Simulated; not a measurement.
**Monolayer Ta2Se: simulated STM**

Aim: relax monolayer Ta2Se, then simulate its STM images at several biases.

Program: an electronic-structure code. Level of theory: DFT PBE+D3(BJ), scalar-relativistic, plane waves, PAW. These are calculated values, not measurements.

## Step 1: The system as given

Symmetry: P4/nmm, No. 129, tetragonal system. The conventional cell has a = 3.375 Å, b = 3.375 Å, c = 25.207 Å, α = 90.00°, β = 90.00°, γ = 90.00°. Around Se (site symmetry 4mm) lie 5 Ta at 2.67 to 2.84 Å. Around Ta (site symmetry 4mm) lie 4 Se at 2.67 Å and 4 Ta at 2.90 Å. Around Ta (site symmetry 4mm) lie 9 Ta at 2.83 to 3.17 Å and 1 Se at 2.84 Å.

Coordinates:

```
CELL_PARAMETERS angstrom
3.37500 0.00000 0.00000
0.00000 3.37500 0.00000
0.00000 0.00000 25.20686
ATOMIC_POSITIONS crystal
Se 0.00000 0.50000 0.35705
Ta 0.50000 0.00000 0.40455
Ta 0.00000 0.50000 0.46973
Ta 0.50000 0.00000 0.53027
Ta 0.00000 0.50000 0.59545
Se 0.50000 0.00000 0.64295
```

Free-standing sheet.

## Step 2: Relaxing the sheet and its cell in the plane

input.yaml

```yaml
crystal:
  lattice:
    - [3.375, 0.0, 0.0]
    - [0.0, 3.375, 0.0]
    - [0.0, 0.0, 25.2068559011]
  atoms:
    - { symbol: Se, position: [0.0, 0.5, 0.3570457194] }
    - { symbol: Ta, position: [0.5, 0.0, 0.4045541296] }
    - { symbol: Ta, position: [0.0, 0.5, 0.4697319199] }
    - { symbol: Ta, position: [0.5, 0.0, 0.5302680801] }
    - { symbol: Ta, position: [0.0, 0.5, 0.5954458704] }
    - { symbol: Se, position: [0.5, 0.0, 0.6429542806] }
basis:
  ecutwfc: 420.0
  fft_grid_basis: typed
kpoints:
  mp_grid: { grid: [10, 10, 1] }
hamiltonian:
  xc: pbe
  dispersion: d3bj
  pseudopotentials: { kind: paw }
scf:
  occupations: { method: gaussian, width: 0.05 }
output:
  forces: true
  eigenvalues: true
  stress: true
efield:
  axis: 3
  dipole_correction: true
  ramp_width: 0.04
relax:
  adjacent_minimum: "off"
  f_tol: 0.02
  max_steps: 60
  cell: { fix: [c, alpha, beta], stress_tol: 0.05 }
```

Command:

```console
dft run input.yaml --threads 1 --pin off --max-ram 2211MiB --backend cpu --events-out ev --progress --plain --runs-dir out
```

The log of the run:

```text
Warning: RAYON_NUM_THREADS=1 ignored (pool sized by the plan → 1); use --threads N
Engine: dft, aarch64-unknown-linux-gnu
Pseudopotentials: kind: paw
Pseudopotential: Se, paw, valence charge 16, recommended cutoff 420 eV (normal), Se.paw
Pseudopotential: Ta, paw, valence charge 13, recommended cutoff 420 eV (normal), Ta.paw
Functional definition: PBE
  parameter kappa = 0.804
  parameter beta = 0.06672455060314922
  exchange = pbe_x(kappa = kappa, mu = beta*pi^2/3)
  correlation = pbe_c(beta = beta)
Crystal: 6 atoms, lattice volume = 287.122 Å³
Basis set: ecut = 420 eV, 5589 PW (Γ), exchange–correlation on 48×48×360 points (8 copies of the dense FFT grid, shifted against one another)
Bands: 51, of which v1, the nominal top of the filled ones, is band 42 counted from 1 (41 counted from 0)
Symmetry: 8 space group operations
k-points: 21 of 100
Non-local potential: Se, projectors of the file, l = 0: 2, l = 1: 2, l = 2: 3, l = 3: 1
Non-local potential: Ta, projectors of the file, l = 0: 3, l = 1: 2, l = 2: 2, l = 3: 1
PAW form: soft (Blöchl's): semilocal exchange-correlation on the pseudo side does not see the compensation charge
PAW one-centre angular grid: Se, 590 points (default); XC on 64 Gauss nodes
PAW one-centre angular grid: Ta, 590 points (default); XC on 64 Gauss nodes
Initial density: superposition of atomic densities (neutral atoms: chi_scale 0, normalization atom), corrected by the library's trained network
Initial wavefunctions: pseudopotential atomic-orbital guess
Functional: x = pbe(κ = 0.804, μ = 0.2195149727645171), c = pbe(β = 0.06672455060314922)
SCF iter   1: F=—  HF=-50672.577370 eV  |F-HF|=—  |Δ(HF+E_count)|=         —  Δρ=3.72e-3  dr2=1.07e-1  ethr=1.77e-3  p=0.000 e·Å  D=8.10e-14 V/Å  ΔV_dip=-0.00 eV  dr2_dipole=1.09e-7  V_vac-E_F(+/−)=3.97/3.97 eV  ⟨swp⟩=8.5  Hψ=4831  notcnv=0  defer=4
efield: sawtooth ramp at fractional position 0.9800 (placed from the atoms, in the widest stretch of the axis that holds none; the zero of the levels goes with the place), width 0.0400; the density the first Hamiltonian is built on has a dipole p = 0.000 e·Å; the dipole correction subtracts the counter field D = 8.10e-14 V/Å, which shifts the + side's vacuum level by -0.00 eV against the − side's; the planar-averaged density in the ramp window peaks in size at 1.6e-5 e/Å³
preconditioner: auto → LDOS  [metal: Δε(μ)=0.022 eV  Ē_g=6.762 eV  σ=0.050 eV  W_gap=0.23  n_scr=52 (ndim 8)  ℏωp=12.4 eV  f_vac=0.587  D(μ)=6.31/eV (n_scr^D=34)  β→1.0]
SCF iter   2: F=—  HF=-50672.569991 eV  |F-HF|=—  |Δ(HF+E_count)|=   7.38e-3  Δρ=1.60e-3  dr2=2.08e-2  ethr=1.28e-4  p=0.000 e·Å  D=8.85e-6 V/Å  ΔV_dip=-0.00 eV  dr2_dipole=3.22e-8  V_vac-E_F(+/−)=3.69/3.69 eV  ⟨swp⟩=3.0  Hψ=1779  notcnv=0  defer=50
SCF iter   3: F=—  HF=-50672.566882 eV  |F-HF|=—  |Δ(HF+E_count)|=   3.11e-3  Δρ=6.74e-4  dr2=8.31e-3  ethr=2.47e-5  p=0.000 e·Å  D=7.96e-6 V/Å  ΔV_dip=-0.00 eV  dr2_dipole=1.08e-8  V_vac-E_F(+/−)=3.65/3.65 eV  ⟨swp⟩=2.0  Hψ=1615  notcnv=0  defer=50
SCF iter   4: F=—  HF=-50672.566176 eV  |F-HF|=—  |Δ(HF+E_count)|=   7.06e-4  Δρ=2.88e-4  dr2=8.02e-4  ethr=9.90e-6  p=0.000 e·Å  D=2.76e-6 V/Å  ΔV_dip=-0.00 eV  dr2_dipole=2.09e-9  V_vac-E_F(+/−)=3.63/3.63 eV  ⟨swp⟩=2.0  Hψ=1239  notcnv=0  defer=50
SCF iter   5: F=—  HF=-50672.566058 eV  |F-HF|=—  |Δ(HF+E_count)|=   1.18e-4  Δρ=7.95e-5  dr2=1.72e-4  ethr=9.55e-7  p=0.000 e·Å  D=9.08e-8 V/Å  ΔV_dip=-0.00 eV  dr2_dipole=4.97e-10  V_vac-E_F(+/−)=3.62/3.62 eV  ⟨swp⟩=2.1  Hψ=1397  notcnv=0  defer=50
SCF iter   6: F=—  HF=-50672.566055 eV  |F-HF|=—  |Δ(HF+E_count)|=   2.78e-6  Δρ=2.41e-5  dr2=6.57e-6  ethr=2.04e-7  p=-0.000 e·Å  D=-2.91e-7 V/Å  ΔV_dip=0.00 eV  dr2_dipole=5.17e-11  V_vac-E_F(+/−)=3.61/3.61 eV  ⟨swp⟩=2.0  Hψ=1141  notcnv=0  defer=50
SCF iter   7: F=—  HF=-50672.566129 eV  |F-HF|=—  |Δ(HF+E_count)|=   7.38e-5  Δρ=5.36e-6  dr2=1.15e-7  ethr=7.82e-9  p=-0.000 e·Å  D=-9.28e-8 V/Å  ΔV_dip=0.00 eV  dr2_dipole=2.46e-12  V_vac-E_F(+/−)=3.61/3.61 eV  ⟨swp⟩=2.9  Hψ=1711  notcnv=0  defer=50
iter 8 did not close the SCF: its close was put off until two iterations running show no level that it waits for move by more than its bar (scf_convergence_deferred on its scf_iter line)
SCF iter   8: F=-50672.566129 eV  HF=-50672.566129 eV  |F-HF|=2.98e-8  |Δ(HF+E_count)|=   1.34e-7  Δρ=2.17e-6  dr2=3.23e-8  ethr=1.19e-10  p=-0.000 e·Å  D=-6.66e-8 V/Å  ΔV_dip=0.00 eV  dr2_dipole=3.31e-13  V_vac-E_F(+/−)=3.61/3.61 eV  ⟨swp⟩=14.6  Hψ=5258  notcnv=0
iter 9 did not close the SCF: its close was put off until two iterations running show no level that it waits for move by more than its bar (scf_convergence_deferred on its scf_iter line)
SCF iter   9: F=-50672.566129 eV  HF=-50672.566129 eV  |F-HF|=1.01e-8  |Δ(HF+E_count)|=   4.23e-8  Δρ=5.44e-7  dr2=1.63e-9  ethr=3.85e-11  p=-0.000 e·Å  D=-1.73e-8 V/Å  ΔV_dip=0.00 eV  dr2_dipole=4.12e-15  V_vac-E_F(+/−)=3.61/3.61 eV  ⟨swp⟩=3.3  Hψ=3491  notcnv=0
SCF iter  10: F=-50672.566129 eV  HF=-50672.566129 eV  |F-HF|=2.20e-9  |Δ(HF+E_count)|=   8.81e-9  Δρ=1.49e-7  dr2=2.04e-10  ethr=1.94e-12  p=-0.000 e·Å  D=-9.04e-9 V/Å  ΔV_dip=0.00 eV  dr2_dipole=4.56e-16  V_vac-E_F(+/−)=3.61/3.61 eV  ⟨swp⟩=2.3  Hψ=2955  notcnv=0
SCF 1 converged in 10 iterations: F = -50672.566129 eV  dr2 = 2.04e-10
relax step   1: F+E_penalty+E_count = -50672.56612882 eV  Δ(F+E_penalty+E_count) = +0.000e0 eV  max|allowed force component| = 4.109e-1 eV/Å  Δτ_max = 0.0000 Å  P = -0.476 GPa  Ω = 287.122 Å³  fix = [c, alpha, beta]  reactions: c -0.238 GPa  (10 SCF iters, dr2 threshold 1.00e-7 eV, accepted)
[... 21 lines left out ...]
relax step   2: F+E_penalty+E_count = -50672.35439790 eV  Δ(F+E_penalty+E_count) = +2.117e-1 eV  max|allowed force component| = 1.390e0 eV/Å  Δτ_max = 0.1469 Å  P = +3.107 GPa  Ω = 278.725 Å³  energy of the carried Pulay correction = +9.120e-4 eV  fix = [c, alpha, beta]  (10 SCF iters, dr2 threshold 6.00e-7 eV, rejected (line search))
[... 18 lines left out ...]
relax step   3: F+E_penalty+E_count = -50672.58722176 eV  Δ(F+E_penalty+E_count) = -2.109e-2 eV  max|allowed force component| = 5.990e-2 eV/Å  Δτ_max = 0.0420 Å  P = -0.073 GPa  Ω = 283.590 Å³  energy of the carried Pulay correction = +3.804e-4 eV  fix = [c, alpha, beta]  reactions: c -0.327 GPa  (11 SCF iters, accepted)
[... 12 lines left out ...]
relax step   4: F+E_penalty+E_count = -50672.58832604 eV  Δ(F+E_penalty+E_count) = -1.104e-3 eV  max|allowed force component| = 2.440e-2 eV/Å  Δτ_max = 0.0197 Å  P = +0.006 GPa  Ω = 284.602 Å³  energy of the carried Pulay correction = +2.709e-4 eV  fix = [c, alpha, beta]  reactions: c +0.078 GPa  (6 SCF iters, dr2 threshold 2.24e-7 eV, accepted)
[... 11 lines left out ...]
relax step   5: F+E_penalty+E_count = -50672.58851861 eV  Δ(F+E_penalty+E_count) = -1.926e-4 eV  max|allowed force component| = 4.901e-3 eV/Å  Δτ_max = 0.0041 Å  P = -0.007 GPa  Ω = 284.355 Å³  energy of the carried Pulay correction = +2.976e-4 eV  fix = [c, alpha, beta]  reactions: c -0.007 GPa  (6 SCF iters, dr2 threshold 3.72e-8 eV, accepted)
[... 12 lines left out ...]
relax step   6: F+E_penalty+E_count = -50672.58823019 eV  Δ(F+E_penalty+E_count) = +2.884e-4 eV  max|allowed force component| = 4.864e-3 eV/Å  Δτ_max = 0.0000 Å  P = -0.008 GPa  Ω = 284.355 Å³  fix = [c, alpha, beta]  reactions: c -0.008 GPa  stress off target by 7.78e-3 GPa on what of the cell is left free  SCF on the basis re-selected at this cell (its energy is not comparable with the rows above)  (6 SCF iters)
basis re-selected at this cell: Δ(F+E_penalty+E_count) = +2.884e-4 eV, ΔP = -0.001 GPa vs the last step (what re-selecting the basis moved, of the pressure what is left beyond the Pulay correction that the steps carried, after the strain that the cell walked since its last selection, with what the two solves' SCF thresholds leave and, on support functions, any second-order correction that the steps lacked; it is no measure of the basis error at this ecutwfc). This SCF's stress stands 7.78e-3 GPa from its target on what of the cell is left free (relax.cell.stress_tol is 5.00e-2 GPa) and its largest allowed force component is 4.86e-3 eV/Å (relax.f_tol is 2.00e-2 eV/Å): within both
SCF converged after 6 iterations
Free energy (F): -50672.588230 eV
Harris-Foulkes:  -50672.588230 eV  (|F-HF|=1.16e-10)
Internal energy: -50672.582230 eV  (E = F + TS)
E sigma→0 (E₀):  -50672.585230 eV
Entropy (-TS):   -0.006000 eV (-1.000 meV/atom)
Fermi energy:    4.468536 eV
Dipole field:    D = 0.000000 V/Å  (p = 0.000000 e·Å, saw-weighted, corrected)
Work function:   Φ+ = 3.6419 eV   Φ− = 3.6419 eV
Levels:          The Fermi level and band energies are counted from a zero that moves with the ramp; work functions are not
--- Per-component energies (eV) ---
  E_band       = -2124.830949
  E_kinetic    = 1706.570928
  E_local      = -101758.745963  (includes V_loc(G=0)·N_el)
  E_nonlocal   = -1131.500841
  E_hartree    = 50045.335353
  E_xc         = -1084.920271
  E_vxc        = -1016.134031  (∫ρ·V_xc dr)
  E_paw        = -37410.179146  (= ΣΔE_a)
  E_vpaw       = -15.690385  (= ΣTr[D̂ρ^β])
  E_aug_tail   = -0.000635  (compensation charges beyond the density's cutoff)
  E_efield     = 0.000000  (sawtooth field / dipole correction)
  E_vefield    = -0.000000  (∫n·V_field dr)
  E_ewald      = 38963.632112
  E_disp       = -2.773767  (pairwise vdW)
  E_smearing   = -0.006000  (= −TS)
  E_closure    = 0.000000  (closes the sum)
  Σ components = -50672.588230   (vs F -50672.588230, Δ=0.00e0)
--- Forces (eV/Å), atoms counted from 1 ---
  atom   1  Se    -0.00000000     0.00000000     0.00024060
  atom   2  Ta    -0.00000000     0.00000000     0.00058794
  atom   3  Ta     0.00000000    -0.00000000    -0.00486324
  atom   4  Ta    -0.00000000     0.00000000     0.00486413
  atom   5  Ta     0.00000000    -0.00000000    -0.00058794
  atom   6  Se     0.00000000    -0.00000000    -0.00024162
  max |Σ_I F_I| component: 1.36e-7 eV/Å
--- Stress (GPa, compression-positive) ---
       -0.007776      -0.000000      -0.000000
       -0.000000      -0.007776       0.000000
       -0.000000       0.000000      -0.007671
  P = ⅓ Tr σ = -0.0077 GPa (-0.077 kbar)
--- Band table (eV; the first three rows and the last of 21) ---
  k-point 0: bands = ["-63.8900", "-63.8890", "-63.0140", "-62.8952", "-44.3564", "-44.3564", "-44.3505", "-44.3505", "-44.3505", "-44.3505", "-44.3377", "-44.3377", "-44.3340", "-44.3340", "-30.4618", "-30.4618", "-30.4398", "-30.4398", "-30.4124", "-30.3606", "-29.7967", "-29.6086", "-29.6086", "-29.3712", "-29.1276", "-29.1276", "-10.8145", "-10.7873", "-3.0474", "-1.9406", "-0.7183", "0.2213", "0.3934", "1.2133", "1.7373", "1.7373", "1.7466", "1.7466", "3.3050", "4.3384", "4.6571", "4.6571", "4.8870", "4.8870", "5.2160", "5.2699", "5.6452", "6.5717", "6.7936", "7.0119", "7.0304"]
[... 3 lines left out ...]
--- Relaxed structure (5 steps of the walk, 4 accepted, 1 SCFs on fresh bases) ---
  F+E_penalty+E_count = -50672.58823019 eV   max|allowed force component| = 4.864e-3 eV/Å   (the final SCF, on the basis selected at the relaxed cell)
  cell:  # Å, volume = 284.3550 Å³
    - [3.358699159874648, 0.0, -1.1257885024645813e-126]
    - [0.0, 3.358699159874648, 0.0]
    - [-8.408174387182182e-126, 0.0, 25.2068559011]
  atoms:
    - { symbol: Se, position: [-7.03648015947034e-34, 0.49999999999999994, 0.35599760159206645] }
    - { symbol: Ta, position: [0.49999999999999994, 0.0, 0.40545805814417574] }
    - { symbol: Ta, position: [-3.255951009376878e-34, 0.49999999999999994, 0.469871095404962] }
    - { symbol: Ta, position: [0.49999999999999994, 0.0, 0.5301289016228988] }
    - { symbol: Ta, position: [3.770126750702482e-34, 0.49999999999999994, 0.5945419413128172] }
    - { symbol: Se, position: [0.49999999999999994, 0.0, 0.6440024019230792] }
```

Run time: 6.3 min. Hardware: 1 thread of Arm Neoverse N1, shared host; peak memory 0.58 GiB.

Relaxation path:

```
step  E - E(step 1) (eV/cell)  largest force component (eV/Å)
   1                   0.0000                          0.4109
   2                   0.2117                          1.3904
   3                  -0.0211                          0.0599
   4                  -0.0222                          0.0244
   5                  -0.0224                          0.0049
   6                  -0.0221                          0.0049
```

Step 1 is the start. Step 6 repeats the geometry before it on a plane-wave basis chosen anew for that cell, so its energy need not be comparable with the rows above. Step 2 was tried and not accepted.

|  | before | after | change |
| --- | --- | --- | --- |
| a (Å) | 3.375 | 3.359 | -0.5 % |
| b (Å) | 3.375 | 3.359 | -0.5 % |
| γ (°) | 90.00 | 90.00 | +0.0 % |
| thickness between outer atoms (Å) | 7.207 | 7.260 | +0.7 % |

The cell repeats along c, and a dipole correction in the vacuum removes the field between the copies.

This gives work function 3.64 eV.

## Step 3: The cell for the images

Clean surface before relaxation. Layers, bottom to top:

| plane | atoms per cell | height over the lowest (Å) |
| --- | --- | --- |
| 1 | Se | 0.00 |
| 2 | Ta | 1.25 |
| 3 | Ta | 2.87 |
| 4 | Ta | 4.39 |
| 5 | Ta | 6.01 |
| 6 | Se | 7.26 |

(Part 1 of 3 ends here.)
